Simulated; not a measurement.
# MnO2: properties of a relaxed candidate, part 2 of 3

This session takes a relaxed cell of MnO2 and sets out to repeat the electronic structure at other levels of theory.

DFT PBE, scalar-relativistic, plane waves, PAW.

### Step 3. Level of theory: PBE+U

Contents of input.yaml:

```yaml
crystal:
  lattice:
    - [2.8770382846, 0.0, 0.0]
    - [-1.4385191423, 2.4915882422, 0.0]
    - [0.0, 0.0, 28.15681848]
  atoms:
    - { symbol: Mn, position: [0.6666666667, 0.3333333333, 0.3014276469], spin: 4.0 }
    - { symbol: O, position: [0.0, 0.0, 0.3353393078] }
    - { symbol: O, position: [0.3333333333, 0.6666666667, 0.267515986] }
  periodic: [true, true, false]
basis:
  ecutwfc: 420
kpoints:
  mp_grid: { grid: [12, 12, 1] }
  band_path:
    path:
      - [0.0, 0.0, 0.0]
      - [0.5, 0.0, 0.0]
      - [0.33333333, 0.33333333, 0.0]
      - [0.0, 0.0, 0.0]
    npoints: 14
hamiltonian:
  xc: pbe
  hubbard: { sites: [{ species: Mn, l: d, u_eff: 3.9 }] }
scf:
  occupations: { method: gaussian, width: 0.02 }
  n_extra_bands: 7
output:
  forces: true
  stress: true
  eigenvalues: true
  populations: true
  dos: { projected: true, de: 0.02, nscf_kmesh: { grid: [18, 18, 1] } }
  bader: true
  write_density: true
  write_potential: true
  elf: true
  volumetric_format: npy
magnetization:
  spin_polarized: true
```

Run with:

```
$ dft run input.yaml --threads 1 --pin off --max-ram 2560MiB --backend cpu --events-out ev --progress --plain --runs-dir out
```

What it wrote:

```text
Warning: RAYON_NUM_THREADS=1 ignored (pool sized by the plan → 1); use --threads N
Mn: projections on atomic orbitals take those of the free atom [Ne] 3s2 3p6 3d5 4s2, of charge +0.00 (hamiltonian.pseudopotentials.projection_atoms); the dataset's partial waves leave at most 9.0e-7 of an orbital's norm unspanned inside its sphere
O: projections on atomic orbitals take those of the free atom [He] 2s2 2p4, of charge +0.00 (hamiltonian.pseudopotentials.projection_atoms); the dataset's partial waves leave at most 1.9e-8 of an orbital's norm unspanned inside its sphere
scf.n_extra_bands = 7 over 14 filled bands (N_el = 27.0): the run solves 21 bands
Engine: dft, x86_64-unknown-linux-gnu
Pseudopotentials: kind: paw
Pseudopotential: Mn, paw, valence charge 15, recommended cutoff 420 eV (normal), Mn.paw
Pseudopotential: O, paw, valence charge 6, recommended cutoff 420 eV (normal), O.paw
Functional definition: PBE
  parameter kappa = 0.804
  parameter beta = 0.06672455060314922
  exchange = pbe_x(kappa = kappa, mu = beta*pi^2/3)
  correlation = pbe_c(beta = beta)
Crystal: 3 atoms, lattice volume = 201.839 Å³
Basis set: ecut = 420 eV, 3959 PW (Γ), exchange–correlation on 40×40×384 points (8 copies of the dense FFT grid, shifted against one another)
Bands: 21, of which v1, the nominal top of the filled ones, is band 14 counted from 1 (13 counted from 0)
Symmetry: 12 space group operations
Space group: P-3m1 (ITA 164), of the structure as read, at distance tolerance 5.9e-5 Å
Magnetic group: BNS 164.85 (UNI 1315), of the structure as read, at distance tolerance 5.9e-5 Å
k-points: 19 of 144
Non-local potential: Mn, projectors of the file, l = 0: 3, l = 1: 2, l = 2: 3, l = 3: 1
Non-local potential: O, projectors of the file, l = 0: 2, l = 1: 2, l = 2: 1
PAW form: soft (Blöchl's): semilocal exchange-correlation on the pseudo side does not see the compensation charge
PAW one-centre angular grid: Mn, 590 points (default); XC on 64 Gauss nodes
PAW one-centre angular grid: O, 110 points (default); XC on 64 Gauss nodes
Initial density: superposition of atomic densities (neutral atoms: chi_scale 0, normalization atom)
Starting moments: Σ|m| = 4 μB on 1 of 3 sites
Initial wavefunctions: pseudopotential atomic-orbital guess
Functional: x = pbe(κ = 0.804, μ = 0.2195149727645171), c = pbe(β = 0.06672455060314922)
SCF iter   1: F=—  HF=-5032.839018 eV  |F-HF|=—  |Δ(HF+E_count)|=         —  Δρ=5.13e-2 (↑5.13e-2 ↓4.28e-2)  dr2=1.43e1  dr2_m=7.35e-1  M=3.000 μB ∫|m|=3.652 μB  β_m=0.30  ethr=3.10e-3  ⟨swp⟩=13.6  Hψ=6675  notcnv=0
preconditioner: auto → none  [insulator: Δε(μ)=1.411 eV  Ē_g=15.416 eV  σ=0.020 eV  W_gap=1.00  n_scr=16 (ndim 8)  ℏωp=11.4 eV  f_vac=0.813  D(μ)=0.00/eV (n_scr^D=0)  ε∞_Penn≈1.5]
SCF iter   2: F=—  HF=-5031.700717 eV  |F-HF|=—  |Δ(HF+E_count)|=    1.14e0  Δρ=3.61e-2 (↑3.61e-2 ↓2.78e-2)  dr2=6.82e0  dr2_m=1.54e-1  M=3.000 μB ∫|m|=3.900 μB  β_m=1.00  ethr=3.10e-3  ⟨swp⟩=5.1  Hψ=2569  notcnv=0  defer=113
SCF iter   3: F=—  HF=-5031.030596 eV  |F-HF|=—  |Δ(HF+E_count)|=   6.70e-1  Δρ=9.55e-3 (↑9.55e-3 ↓8.29e-3)  dr2=4.85e-1  dr2_m=1.47e-2  M=3.000 μB ∫|m|=3.857 μB  β_m=1.00  ethr=3.10e-3  ⟨swp⟩=4.1  Hψ=2269  notcnv=0  defer=112
SCF iter   4: F=—  HF=-5031.056559 eV  |F-HF|=—  |Δ(HF+E_count)|=   2.60e-2  Δρ=3.91e-3 (↑3.91e-3 ↓3.75e-3)  dr2=3.72e-2  dr2_m=1.41e-4  M=3.000 μB ∫|m|=3.860 μB  β_m=1.00  ethr=1.80e-3  ⟨swp⟩=3.5  Hψ=1602  notcnv=0  defer=111
SCF iter   5: F=—  HF=-5031.105330 eV  |F-HF|=—  |Δ(HF+E_count)|=   4.88e-2  Δρ=1.78e-3 (↑1.78e-3 ↓6.56e-4)  dr2=4.71e-3  dr2_m=2.11e-3  M=3.000 μB ∫|m|=3.812 μB  β_m=0.30  ethr=1.38e-4  ⟨swp⟩=4.2  Hψ=1754  notcnv=0  defer=111
SCF iter   6: F=—  HF=-5031.135993 eV  |F-HF|=—  |Δ(HF+E_count)|=   3.07e-2  Δρ=1.55e-3 (↑1.55e-3 ↓1.25e-3)  dr2=2.41e-4  dr2_m=3.59e-3  M=3.000 μB ∫|m|=3.773 μB  β_m=0.30  ethr=1.74e-5  ⟨swp⟩=3.5  Hψ=1612  notcnv=0  defer=111
SCF iter   7: F=—  HF=-5031.154774 eV  |F-HF|=—  |Δ(HF+E_count)|=   1.88e-2  Δρ=1.65e-3 (↑1.65e-3 ↓1.57e-3)  dr2=1.79e-5  dr2_m=4.79e-3  M=3.000 μB ∫|m|=3.738 μB  β_m=0.30  ethr=8.94e-7  ⟨swp⟩=3.1  Hψ=1846  notcnv=0  defer=111
SCF iter   8: F=—  HF=-5031.166691 eV  |F-HF|=—  |Δ(HF+E_count)|=   1.19e-2  Δρ=1.85e-3 (↑1.85e-3 ↓1.59e-3)  dr2=1.28e-4  dr2_m=5.48e-3  M=3.000 μB ∫|m|=3.707 μB  β_m=0.30  ethr=6.64e-8  ⟨swp⟩=3.9  Hψ=1956  notcnv=0  defer=111
SCF iter   9: F=—  HF=-5031.174511 eV  |F-HF|=—  |Δ(HF+E_count)|=   7.82e-3  Δρ=1.78e-3 (↑1.78e-3 ↓1.62e-3)  dr2=5.19e-5  dr2_m=5.33e-3  M=3.000 μB ∫|m|=3.680 μB  β_m=0.30  ethr=6.64e-8  ⟨swp⟩=3.2  Hψ=1673  notcnv=0  defer=111
SCF iter  10: F=—  HF=-5031.179767 eV  |F-HF|=—  |Δ(HF+E_count)|=   5.26e-3  Δρ=1.63e-3 (↑1.63e-3 ↓1.60e-3)  dr2=2.39e-6  dr2_m=4.81e-3  M=3.000 μB ∫|m|=3.656 μB  β_m=0.30  ethr=6.64e-8  ⟨swp⟩=3.4  Hψ=1856  notcnv=0  defer=111
SCF iter  11: F=—  HF=-5031.183394 eV  |F-HF|=—  |Δ(HF+E_count)|=   3.63e-3  Δρ=1.55e-3 (↑1.55e-3 ↓1.48e-3)  dr2=1.00e-5  dr2_m=4.24e-3  M=3.000 μB ∫|m|=3.635 μB  β_m=0.30  ethr=8.85e-9  ⟨swp⟩=4.2  Hψ=1975  notcnv=0  defer=111
SCF iter  12: F=—  HF=-5031.185956 eV  |F-HF|=—  |Δ(HF+E_count)|=   2.56e-3  Δρ=1.40e-3 (↑1.40e-3 ↓1.38e-3)  dr2=1.18e-6  dr2_m=3.57e-3  M=3.000 μB ∫|m|=3.617 μB  β_m=0.30  ethr=8.85e-9  ⟨swp⟩=3.7  Hψ=1774  notcnv=0  defer=111
SCF iter  13: F=—  HF=-5031.187791 eV  |F-HF|=—  |Δ(HF+E_count)|=   1.84e-3  Δρ=1.27e-3 (↑1.27e-3 ↓1.25e-3)  dr2=7.76e-7  dr2_m=2.95e-3  M=3.000 μB ∫|m|=3.601 μB  β_m=0.30  ethr=4.38e-9  ⟨swp⟩=4.1  Hψ=1895  notcnv=0  defer=111
SCF iter  14: F=—  HF=-5031.189125 eV  |F-HF|=—  |Δ(HF+E_count)|=   1.33e-3  Δρ=1.14e-3 (↑1.13e-3 ↓1.14e-3)  dr2=4.12e-7  dr2_m=2.37e-3  M=3.000 μB ∫|m|=3.587 μB  β_m=0.30  ethr=2.87e-9  ⟨swp⟩=4.2  Hψ=1946  notcnv=0  defer=111
SCF iter  15: F=—  HF=-5031.190104 eV  |F-HF|=—  |Δ(HF+E_count)|=   9.79e-4  Δρ=1.02e-3 (↑9.98e-4 ↓1.02e-3)  dr2=1.26e-6  dr2_m=1.89e-3  M=3.000 μB ∫|m|=3.575 μB  β_m=0.30  ethr=1.53e-9  ⟨swp⟩=4.3  Hψ=1942  notcnv=0  defer=111
Mixer restart at iter 15: flushing history
spin-set hold released at iteration 15 (site moments' squared step at or under half its running peak, from the soft ceiling on): the magnetisation degrees of freedom join the quasi-Newton model from the next iteration; the mixer history was flushed
SCF iter  16: F=—  HF=-5031.190832 eV  |F-HF|=—  |Δ(HF+E_count)|=   7.28e-4  Δρ=9.66e-4 (↑9.66e-4 ↓8.59e-4)  dr2=2.13e-5  dr2_m=1.54e-3  M=3.000 μB ∫|m|=3.564 μB  β_m=0.32  ethr=1.53e-9  ⟨swp⟩=4.2  Hψ=1856  notcnv=0  defer=111
SCF iter  17: F=—  HF=-5031.192931 eV  |F-HF|=—  |Δ(HF+E_count)|=   2.10e-3  Δρ=1.08e-3 (↑3.04e-4 ↓1.08e-3)  dr2=3.59e-3  dr2_m=3.16e-4  M=3.000 μB ∫|m|=3.533 μB  β_m=0.39  ethr=1.53e-9  ⟨swp⟩=6.2  Hψ=2699  notcnv=0  defer=111
SCF iter  18: F=—  HF=-5031.192966 eV  |F-HF|=—  |Δ(HF+E_count)|=   3.47e-5  Δρ=8.37e-5 (↑8.37e-5 ↓7.82e-5)  dr2=4.06e-6  dr2_m=8.56e-6  M=3.000 μB ∫|m|=3.490 μB  β_m=0.60  ethr=1.53e-9  ⟨swp⟩=5.7  Hψ=2737  notcnv=0  defer=111
SCF iter  19: F=—  HF=-5031.192994 eV  |F-HF|=—  |Δ(HF+E_count)|=   2.88e-5  Δρ=3.44e-5 (↑3.01e-5 ↓3.44e-5)  dr2=5.07e-7  dr2_m=1.57e-6  M=3.000 μB ∫|m|=3.491 μB  β_m=0.80  ethr=1.53e-9  ⟨swp⟩=3.1  Hψ=1463  notcnv=0  defer=111
SCF iter  20: F=—  HF=-5031.193003 eV  |F-HF|=—  |Δ(HF+E_count)|=   9.09e-6  Δρ=1.48e-5 (↑2.71e-6 ↓1.48e-5)  dr2=4.09e-7  dr2_m=9.41e-8  M=3.000 μB ∫|m|=3.493 μB  β_m=0.77  ethr=1.53e-9  ⟨swp⟩=3.0  Hψ=1435  notcnv=0  defer=111
SCF iter  21: F=-5031.193003 eV  HF=-5031.193003 eV  |F-HF|=1.59e-8  |Δ(HF+E_count)|=   4.59e-8  Δρ=5.16e-6 (↑5.16e-6 ↓9.69e-7)  dr2=2.49e-8  dr2_m=1.51e-8  M=3.000 μB ∫|m|=3.493 μB  ethr=3.70e-10  ⟨swp⟩=24.3  Hψ=9723  notcnv=0
SCF 1 converged in 21 iterations: F = -5031.193003 eV  dr2 = 2.49e-8
WARN: The output density's exchange-correlation potential varies sharply where the density is thin. Do not read a vacuum level from v_tot or v_xc, or from such a field of the output density. On a cell that repeats whose density bears no net charge and no dipole along the vacuum's axis use v_es (v_loc + v_h of the components); under efield.dipole_correction with no amplitude use v_es + v_field, which holds any external_charges[].barrier, or the levels of the report's work_function block, which leave it out; under a non-zero efield.amplitude the vacuum is tilted and has no level; on a cell that repeats and bears such a dipole with no correction it is tilted too, and efield.dipole_correction with no amplitude gives each side of its ramp a level where efield: is served; in a cell that repeats whose density bears a net charge (total_charge, or a fill off its count) it is curved and has none; of a slab under crystal.periodic whose density bears no net charge use v_es, which has a level on each side, short of where the two are joined; of another it falls or rises all the way out and has none; of a slab beside external_charges read slab_vacuum_level instead, which it has where they leave it neutral. The grid or the basis barely resolves most such structure, and the values can differ between equally converged runs; as a rule a tighter scf.convergence.dr2_threshold does not remove it. Where the density itself ripples (under the LDA too) a higher basis.ecutwfc lessens it. The files hold the spikes' plane waves up to the density's cutoff. Files: v_tot_of_output_density and the like, and their columns of v_z.tsv (output.write_potential); v_xc_of_output_density and the like, and their columns of v_comp_z.tsv (output.write_potential_components). Measured: with its Gaussian average of σ = 0.25 Å subtracted twice, the exchange-correlation potential is over 0.1 eV at 264 of the grid points where the equally averaged density (valence and model cores) is under 1e-3 e/Å³, and 0.476 eV at the most among them, at an averaged density of 1.6e-8 e/Å³. The input density's (outcome.potential() and, of a run that writes arrays, v_tot and v_xc) is over 0.1 eV, so measured, at 261 points of its own thin density, 0.370 eV at the most. See output.write_potential in the manual, Limitations
NSCF: frozen V_eff on 43 k-points
NSCF: frozen V_eff on 37 k-points
SCF converged after 21 iterations
Magnetization: 3.0000 μB (15.0000 up, 12.0000 down)
Absolute magnetization: 3.4948 μB (∫|ρ↑−ρ↓|, with the PAW one-centre terms)
Spin contamination: 0.1205 ħ² per cell (⟨S²⟩ above its minimum at these occupations)
Per-site moments (μB) at R_I (Å): [(2.7911864609203834, 0.7903272230436619), (-0.10684519447374131, 0.7903272230436619), (-0.10684519447374177, 0.7903272230436621)]
Free energy (F): -5031.193003 eV
Harris-Foulkes:  -5031.193003 eV  (|F-HF|=1.59e-8)
Internal energy: -5031.193003 eV  (E = F + TS)
E sigma→0 (E₀):  -5031.193003 eV
Fermi energy:    -7.302369 eV
--- Per-component energies (eV) ---
  E_band       = -787.355542
  E_kinetic    = 647.788226
  E_local      = -59222.663787  (includes V_loc(G=0)·N_el)
  E_nonlocal   = 333.879554
  E_hartree    = 29075.485111
  E_xc         = -260.423674
  E_vxc        = -332.683757  (∫ρ·V_xc dr)
  E_hubbard    = 2.359154  (on-site DFT+U / exact-exchange correction)
  E_vhub       = -5.051799  (the Hubbard potential's part of the band-sum identity)
  E_paw        = -1610.687747  (= ΣΔE_a)
  E_vpaw       = -359.585201  (= ΣTr[D̂ρ^β])
  E_aug_tail   = 0.004837  (compensation charges beyond the density's cutoff)
  E_ewald      = 26003.065323
  E_smearing   = -0.000000  (= −TS)
  E_closure    = 0.000000  (closes the sum)
  Σ components = -5031.193003   (vs F -5031.193003, Δ=0.00e0)
--- Forces (eV/Å), atoms counted from 1 ---
  atom   1  Mn    -0.00000000    -0.00000000     0.00000000
  atom   2  O      0.00000000    -0.00000000     0.25791848
  atom   3  O      0.00000000     0.00000000    -0.25791848
  max |Σ_I F_I| component: 3.70e-17 eV/Å
--- 2D stress c σ (N/m, compression-positive) ---
        3.145335      -0.000000       0.000000
        0.000000       3.145335       0.000000
        0.000000       0.000000       0.000000
  P = ½ c Tr σ = 3.1453 N/m
--- Band table (eV; the first three rows and the last of 38) ---
  k-point 0 ↑: bands = ["-89.6709", "-58.3197", "-58.3004", "-58.3004", "-26.8761", "-24.7054", "-14.5629", "-14.0174", "-14.0174", "-11.9039", "-11.9039", "-9.1434", "-8.7938", "-8.7840", "-8.7840", "-4.9731", "-4.9731", "-0.9514", "-0.3761", "0.3005", "0.4867"]
  k-point 1 ↑: bands = ["-89.6696", "-58.3181", "-58.3103", "-58.3027", "-26.7871", "-24.7308", "-14.4703", "-14.0832", "-13.9177", "-12.0043", "-11.9638", "-9.2464", "-8.9922", "-8.7630", "-8.5641", "-5.2187", "-5.0235", "-0.7201", "-0.2133", "0.4843", "0.6543"]
  k-point 2 ↑: bands = ["-89.6664", "-58.3375", "-58.3138", "-58.3088", "-26.5366", "-24.8008", "-14.3233", "-14.1251", "-13.6283", "-12.2503", "-12.1599", "-9.7589", "-8.7754", "-8.6737", "-8.5759", "-5.7778", "-5.1304", "-0.1026", "0.2603", "1.0218", "1.1499"]
  k-point 18 ↓: bands = ["-86.0565", "-54.9702", "-54.9702", "-54.6481", "-25.2084", "-25.2084", "-12.4962", "-12.4962", "-12.2131", "-10.3248", "-10.1804", "-10.1804", "-4.8797", "-4.4254", "-4.4254", "-3.5719", "-3.5719", "5.9893", "6.3331", "6.3331", "6.4449"]
  the weakly bound empty levels are not read free of the cell's end (hubbard_term)
Occupation matrices written to <dir>
--- Löwdin populations: 3 sites ---
  site symbol       q [e]    m [muB]
     0     Mn     13.5415     3.1852
     1      O      6.6678    -0.1056
     2      O      6.6678    -0.1056
  spilling = 0.004554 (of n_electrons = 27.000000)
--- Bader charges: 3 sites ---
  site symbol  charge [e]  shift [e]    m [muB]
     0     Mn      1.9081     0.0085     3.1425
     1      O     -0.9540     0.0042    -0.0712
     2      O     -0.9540     0.0042    -0.0712
  estimated error of the sums over rays = 4.2e-4 e
```

It took 32 s on 1 thread of AMD EPYC 9R45 (Zen 5), shared host; peak memory 0.6 GiB.

Site by site:

```tsv
atom	moment in the atom's sphere (μB)	Löwdin electrons	Bader charge (e)	Bader volume (Å³)
Mn1	2.79	13.54	+1.91	7.1
O2	-0.11	6.67	-0.95	13.9
O3	-0.11	6.67	-0.95	13.9
```

bands.tsv at the labelled points (eV, zero at the valence-band top; the bands nearest the gap):

```tsv
point	band 13 up	band 14 up	band 12 dn	band 15 up	band 16 up	band 17 up	band 13 dn	band 14 dn
Γ	-0.38	-0.37	-0.57	-0.37	3.44	3.44	3.12	3.12
M	-1.87	-1.30	-1.10	-1.02	2.64	3.27	3.22	3.76
K	-1.86	-0.94	-1.77	-0.94	2.60	2.60	3.53	3.99
Γ	-0.38	-0.37	-0.57	-0.37	3.44	3.44	3.12	3.12
```

Highest filled and lowest empty level along the path:

```
distance (1/Å)  highest filled (eV)  lowest empty (eV)
          0.00                -0.37               3.12
          0.36                -0.14               2.80
          0.72                -0.15               2.20
          1.08                -0.77               2.56
          1.36                -1.00               2.65
          1.57                -0.87               2.65
          1.78                -0.79               2.64
          1.99                -0.94               2.60
          2.40                -0.24               2.60
          2.82                -0.02               2.42
          3.24                -0.15               3.19
```

States per cell in windows of 1 eV, from dos.tsv and pdos.tsv (zero at the valence-band top):

```csv
from,to,total,Mn 3d,O 2p
-6,-5,1.09,0.69,0.37
-5,-4,2.57,1.21,1.26
-4,-3,3.31,1.21,1.96
-3,-2,1.87,0.49,1.30
-2,-1,2.58,0.47,1.99
-1,0,2.71,0.30,2.36
0,1,0.03,0.00,0.03
1,2,0.00,0.00,0.00
2,3,1.38,0.59,0.73
3,4,2.72,2.16,0.53
4,5,2.13,1.58,0.47
5,6,0.77,0.48,0.27
6,7,0.00,0.00,0.00
7,8,0.10,0.00,0.00
```

A further 13 or so states lie below the table's range.

Density in a lattice plane of the grid's cell (edges 2.88 and 28.16 Å, at 0.000 of the third edge), which holds O.

Ten even steps from '0' (0.00 e/Å³) to '9' (4.49 e/Å³):
```
000000
000000
000000
000000
000000
000000
000000
000000
000000
000000
000000
000000
930003
001110
000000
000000
000000
000000
000000
000000
```
Columns run along the first of these edges and rows up along the second, over one cell in 6 and 20 even steps from the bottom left corner. Atoms in the plane (fractional): O at (0.00, 0.34).

ELF in the same plane.

Ten even steps from ' ' (0.00) to '@' (0.83):
```
            
            
            
            
            
            
            
            
            
            
            
....      ..
@@@@++  ++@@
==::..::..::
    ++##++  
            
            
            
            
            
```
Columns run along the first of these edges and rows up along the second, over one cell in 6 and 20 even steps from the bottom left corner. Atoms in the plane (fractional): O at (0.00, 0.34).

Both are smooth fields of the valence electrons: close to the nuclei they are not physical.

Spin density (up less down) in a lattice plane of the grid's cell (edges 2.88 and 28.16 Å, at 0.000 of the third edge), which holds O.

Ten even steps from ' ' (-0.02 e/Å³) to '@' (0.22 e/Å³):
```
            
            
            
            
            
            
            
            
            
            
            
            
::          
  ..++@@++..
            
            
            
            
            
            
```
Columns run along the first of these edges and rows up along the second, over one cell in 6 and 20 even steps from the bottom left corner. Atoms in the plane (fractional): O at (0.00, 0.34).

Maxima of ELF outside the ion cores: 0.88 beside O, off the lines to its neighbours, 0.5 Å from O; 0.83 in the shell around O, 0.7 Å from O.

[end of part 2 of 3]
